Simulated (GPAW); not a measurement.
**PrAu in GPAW: convergence with k mesh**

Crystal: PrAu.

```
CELL_PARAMETERS angstrom
3.68000 0.00000 0.00000
0.00000 3.68000 0.00000
0.00000 0.00000 3.68000
ATOMIC_POSITIONS crystal
Au 0.00000 0.00000 0.00000
Pr 0.50000 0.50000 0.50000
```

* Program: GPAW 26.7.0
* Task: convergence study
* Functional: LDA
* Potentials or basis: the program's PAW data sets (release 1.2.1) made for this functional
* Cutoff: 800 eV
* Basis: pw
* k mesh: 2 × 2 × 2
* Occupations: fermi-dirac, width 0.05 eV
* Spin: collinear spin, ferromagnetic start
* Starting moments: [0.0, 2.0] μB

These are the settings of the first run; the series varies k mesh, with any setting tied to it.

Hardware: 1 thread of Arm Neoverse V2 (shared host).

**Question.** The values tried are 2 × 2 × 2, 3 × 3 × 3, 4 × 4 × 4, 5 × 5 × 5, 6 × 6 × 6, 7 × 7 × 7, 8 × 8 × 8, 10 × 10 × 10, loosest first. From which on does the largest site moment stay within 0.02 μB of the tightest run that finished?

**Answer.** From 7 × 7 × 7 on.

| k mesh | energy less the tightest run, at zero smearing (meV/atom) | pressure (GPa) | largest site moment (μB) | SCF cycles | CPU time (s) | peak memory (GiB) |
| --- | --- | --- | --- | --- | --- | --- |
| 2 × 2 × 2 | -348.30 | -7.96 | 2.15 | 21 | 20 | 0.19 |
| 3 × 3 × 3 | 106.72 | -5.43 | 2.03 | 22 | 21 | 0.19 |
| 4 × 4 × 4 | -26.29 | -5.12 | 2.18 | 19 | 36 | 0.21 |
| 5 × 5 × 5 | -8.39 | -4.91 | 2.13 | 18 | 34 | 0.21 |
| 6 × 6 × 6 | 10.72 | -4.87 | 2.10 | 21 | 71 | 0.23 |
| 7 × 7 × 7 | -3.23 | -5.14 | 2.15 | 20 | 69 | 0.23 |
| 8 × 8 × 8 | -3.45 | -5.06 | 2.12 | 18 | 110 | 0.28 |
| 10 × 10 × 10 | 0.00 | -5.05 | 2.13 | 18 | 160 | 0.34 |

Against the tightest run, the pressure stays within 0.1 GPa from 7 × 7 × 7 on. Not settled before the last step: the energy (to 1 meV/atom). Meshes of other sizes hit other points, so gaps and Fermi surfaces needn't settle smoothly. The tightest run that finished is the yardstick and may itself not be fully converged.

Caveat, for the tightest run too: with these Cu and Au data sets, volumes or pressures lay over 1.5 % or 2 GPa off other programs in two to four cells of ten; one-centre terms of the f shell are cut off; the magnetic or orbital state may not be the lowest; without U or exact exchange the f levels are misplaced, which can shift volumes. The run has no spin-orbit coupling, so splittings on Au, Pr are missing.
